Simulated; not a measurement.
# NbN: stress in a strained cell, part 2 of 2

Aim: deform NbN (equal xx and yy strain of +1 %) and compute stress, forces and field gradients with LAPW, PAW and all-electron datasets made for the crystal.

DFT PBEsol; a database cell (COD). «Crystal datasets» are all-electron PAW datasets made for this crystal. The steps go on from the part before.

## Step 5: Datasets made for this crystal

input.yaml

```yaml
crystal:
  lattice:
    - [0.0, 2.216445, 2.1945]
    - [2.216445, 0.0, 2.1945]
    - [2.216445, 2.216445, 0.0]
  atoms:
    - { symbol: Nb, position: [0.5, 0.5, 0.5] }
    - { symbol: "N", position: [0.0, 0.0, 0.0] }
kpoints:
  mp_grid: { grid: [14, 14, 14] }
scf:
  occupations: { method: fermi_dirac, width: 0.08 }
hamiltonian:
  xc: pbesol
  pseudopotentials: { kind: all_electron, datasets: crystal }
output:
  forces: true
  stress: true
  eigenvalues: true
  efg: { contact_densities: true }
```

Launch:

```sh
> dft run input.yaml --threads 1 --pin off --max-ram 3072MiB --backend cpu --events-out ev --progress --plain --runs-dir out
```

The program printed:

```text
hamiltonian.pseudopotentials.datasets: crystal makes datasets for this crystal and solves the spheres of its atoms anew in each pass: cutoff 360.0 eV, the density's 1440.0 eV; for an error of 0.50 meV an atom under PBE, 1.0 meV for the cell; an energy difference from a run of another recipe may be off by several times the error for the cell, under r2SCAN by more, where some 0.1 meV an atom stays at smaller errors; N in spheres of 0.995 Å, 5 of its electrons in bands; Nb in spheres of 1.196 Å, 13 of its electrons in bands
band count auto-derived: 15 (N_el = 18.0; filled up to band 9; 13 by the electrons, moments and atoms)
Nb: output.efg is read without spin–orbit coupling, which moves field gradients at and beside such atoms by some per cent and up to a factor of two; PAW files take it under magnetization.noncollinear and magnetization.spin_orbit
Engine: dft
Pseudopotentials: kind: all_electron
Pseudopotential: Nb, paw, valence charge 13, recommended cutoff 360 eV (normal), Koelling and Harmon's equation, gaussian nucleus
Pseudopotential: N, paw, valence charge 5, recommended cutoff 360 eV (normal), Koelling and Harmon's equation, gaussian nucleus
Functional definition: PBEsol
  exchange = pbesol_x
  correlation = pbesol_c
Crystal: 2 atoms, lattice volume = 21.562 Å³
Basis set: ecut = 360 eV, 331 PW (Γ), exchange–correlation on 40×40×40 points (8 copies of the dense FFT grid, shifted against one another)
Bands: 15, of which v1, the nominal top of the filled ones, is band 9 counted from 1 (8 counted from 0)
Symmetry: 16 space group operations
Space group: I4/mmm (ITA 139), of the structure as read, at distance tolerance 2.8e-5 Å
k-points: 244 of 2744
Non-local potential: Nb, projectors of the file, l = 0: 2, l = 1: 2, l = 2: 1
Non-local potential: N, projectors of the file, l = 0: 1, l = 1: 2
PAW form: soft (Blöchl's): semilocal exchange-correlation on the pseudo side does not see the compensation charge
PAW one-centre angular grid: Nb, 590 points (default); XC on its mesh's 1843 points in the sphere
PAW one-centre angular grid: N, 110 points (default); XC on its mesh's 1955 points in the sphere
Initial density: superposition of atomic densities (neutral atoms: chi_scale 0, normalization atom)
Initial wavefunctions: pseudopotential atomic-orbital guess
Functional: x = pbesol(κ = 0.804, μ = 0.12345679012345678), c = pbesol(β = 0.046)
iter 1 solved again at ethr=7.24e-2 eV; its pass at ethr=1.00e-1 eV (dr2=1.30e1 eV) is discarded
SCF iter   1: F=—  HF=-105378.958205 eV  |F-HF|=—  |Δ(HF+E_count)|=         —  Δρ=2.13e-1  dr2=1.25e1  ethr=7.24e-2  ⟨swp⟩=2.0  Hψ=19788  notcnv=0
preconditioner: auto → none  [metal: Δε(μ)=0.022 eV  Ē_g=22.233 eV  σ=0.080 eV  W_gap=0.07  n_scr=8 (ndim 8)  ℏωp=32.0 eV  f_vac=0.000  D(μ)=0.80/eV (n_scr^D=8)  sad-step TF]
iter 2 solved again at ethr=5.86e-3 eV; its pass at ethr=6.94e-2 eV (dr2=1.05e0 eV) is discarded
SCF iter   2: F=—  HF=-105376.121835 eV  |F-HF|=—  |Δ(HF+E_count)|=    2.84e0  Δρ=6.29e-2  dr2=1.03e0  ethr=5.86e-3  ⟨swp⟩=2.1  Hψ=14681  notcnv=0  defer=5
SCF iter   3: F=—  HF=-105375.859651 eV  |F-HF|=—  |Δ(HF+E_count)|=   2.62e-1  Δρ=4.46e-2  dr2=2.77e-1  ethr=5.73e-3  ⟨swp⟩=3.1  Hψ=9107  notcnv=0  defer=1
SCF iter   4: F=—  HF=-105375.841686 eV  |F-HF|=—  |Δ(HF+E_count)|=   1.80e-2  Δρ=1.68e-2  dr2=3.16e-2  ethr=1.54e-3  ⟨swp⟩=2.1  Hψ=7344  notcnv=0  defer=10
SCF iter   5: F=—  HF=-105375.836244 eV  |F-HF|=—  |Δ(HF+E_count)|=   5.44e-3  Δρ=3.36e-3  dr2=2.19e-3  ethr=1.75e-4  ⟨swp⟩=3.0  Hψ=10125  notcnv=0  defer=4
SCF iter   6: F=—  HF=-105375.836250 eV  |F-HF|=—  |Δ(HF+E_count)|=   5.44e-6  Δρ=9.62e-4  dr2=8.97e-5  ethr=1.21e-5  ⟨swp⟩=3.0  Hψ=6403  notcnv=0
SCF iter   7: F=—  HF=-105375.836239 eV  |F-HF|=—  |Δ(HF+E_count)|=   1.09e-5  Δρ=2.62e-4  dr2=8.88e-6  ethr=4.98e-7  ⟨swp⟩=3.0  Hψ=9062  notcnv=0
SCF iter   8: F=-105375.836233 eV  HF=-105375.836233 eV  |F-HF|=1.21e-8  |Δ(HF+E_count)|=   5.50e-6  Δρ=2.31e-5  dr2=4.67e-8  ethr=4.94e-8  ⟨swp⟩=2.9  Hψ=6396  notcnv=0
SCF 1 converged in 8 iterations: F = -105375.836236 eV  dr2 = 4.67e-8
  Residual-converged pass: ⟨swp⟩=4.0  Hψ=9019  notcnv=0  max |occ|·‖R‖ = 5.3e-6 eV (tolerance 5.3e-6 eV)  dr2=4.56e-8  dr2_onsite=5.56e-8  max |Δocc| = 7.4e-8
SCF converged after 8 iterations
Free energy (F): -105375.836236 eV
Harris-Foulkes:  -105375.836236 eV  (|F-HF|=1.21e-8)
Internal energy: -105375.814847 eV  (E = F + TS)
E sigma→0 (E₀):  -105375.825541 eV
Entropy (-TS):   -0.021389 eV (-10.695 meV/atom)
Past the cutoff: the bands carry plane waves up to 1.75 times it, of which those up to 1.5 times it add -0.000133 eV an atom, each by itself; the spheres take 0.000116 eV an atom off the energy for waves past 1.75 times it
By the cutoff:   a pressure is off by up to 0.006 GPa (1.2 times the spheres' own share and the shells' term, over an atom's volume, and 0.004 GPa: a bound that held against runs at twice the plane waves)
Past the cutoffs: a stress includes 0.0019 GPa for waves and charges beyond them, in addition to the slope of what the spheres take
In the spheres:  the bands' charges fall short by 1.6e-6 e at most (sound up to 1e-3)
Fermi energy:    21.914304 eV
--- Per-component energies (eV) ---
  The terms above E_closure are by the made datasets' own strengths, without shells solved beside the bands.
--- Forces (eV/Å), atoms counted from 1 ---
  atom   1  Nb     0.00000000     0.00000000     0.00000000
  atom   2  N     -0.00000000     0.00000000    -0.00000000
  max |Σ_I F_I| component: 2.45e-29 eV/Å
--- Stress (GPa, compression-positive) ---
       -9.647384       0.000000       0.000000
        0.000000      -9.647384      -0.000000
        0.000000       0.000000      -4.830835
  P = ⅓ Tr σ = -8.0419 GPa (-80.419 kbar)
--- PAW observables at the nuclei: V_zz in 10²¹ V/m², potentials from the cell's mean, atoms counted from 1 ---
  atom   1  Nb V_zz =    -1.770343   η = 0.0000   by run symmetry: allowed
            electrostatic potential = -6143.194031 V   contact ρ = 540080.452748 e/Å³
  atom   2  N  V_zz =    -0.361166   η = 0.0000   by run symmetry: allowed
            electrostatic potential = -524.559316 V   contact ρ = 1404.663984 e/Å³
--- Band table (eV; the first three rows and the last of 244) ---
  k-point 0: bands = ["-34.3427", "-10.0490", "-10.0465", "-10.0465", "4.4757", "18.6384", "18.6384", "18.6832", "19.9103", "19.9103", "20.0212", "21.7032", "21.8085", "25.0083"]
  k-point 1: bands = ["-34.3365", "-10.1017", "-10.0522", "-10.0514", "4.5852", "18.0538", "18.1783", "18.2148", "20.1031", "20.1493", "20.2768", "22.2151", "22.3271", "25.3144"]
  k-point 2: bands = ["-34.3189", "-10.2511", "-10.0650", "-10.0637", "4.8955", "16.9475", "17.3446", "17.3760", "20.5144", "20.5533", "20.7023", "23.3506", "23.4767", "26.0791"]
  k-point 243: bands = ["-34.1698", "-10.8878", "-10.3814", "-10.3814", "5.1918", "16.2829", "16.9385", "17.9440", "17.9440", "23.4849", "24.6921", "24.6921", "25.9148", "31.1947"]
```

It took 15 s on 1 thread of Intel Xeon Platinum 8488C (Sapphire Rapids), shared host; peak memory 0.63 GiB.

Read from it: pressure -8.04 GPa; no gap; Vzz Nb1 -1.77 (η = 0.00), N2 -0.36 (η = 0.00) (10²¹ V/m²).

## Step 6: Side by side

Stress (GPa, compression positive):

| method | xx | yy | zz | yz | xz | xy |
| --- | --- | --- | --- | --- | --- | --- |
| LAPW | -9.65 | -9.65 | -4.83 | 0.00 | 0.00 | 0.00 |
| PAW | -9.59 | -9.59 | -4.77 | 0.00 | 0.00 | 0.00 |
| crystal datasets | -9.65 | -9.65 | -4.83 | 0.00 | 0.00 | 0.00 |

| method | pressure (GPa) | Vzz Nb1 (10²¹ V/m²) | Vzz N2 (10²¹ V/m²) | SCF cycles, all passes |
| --- | --- | --- | --- | --- |
| LAPW | -8.04 | – | – | 9 |
| PAW | -7.99 | -1.71 | -0.36 | 6 |
| crystal datasets | -8.04 | -1.77 | -0.36 | 8 |

## Step 7: What came out

The summary covers parts 1 to 2.

| quantity | value |
| --- | --- |
| pressure | LAPW -8.04, PAW -7.99, crystal datasets -8.04 GPa |
| largest shear or deviatoric stress (LAPW) | 3.21 GPa |

**Reading.** The largest part of the stress beyond the pressure is 3.21 GPa in size, in the zz component; the atoms are carried along and not relaxed. No run of the undeformed cell stands beside it, so the pressure holds what the given cell had before the change. PAW: stress within 0.06 GPa of LAPW. Crystal datasets: stress within 0.01 GPa of LAPW.
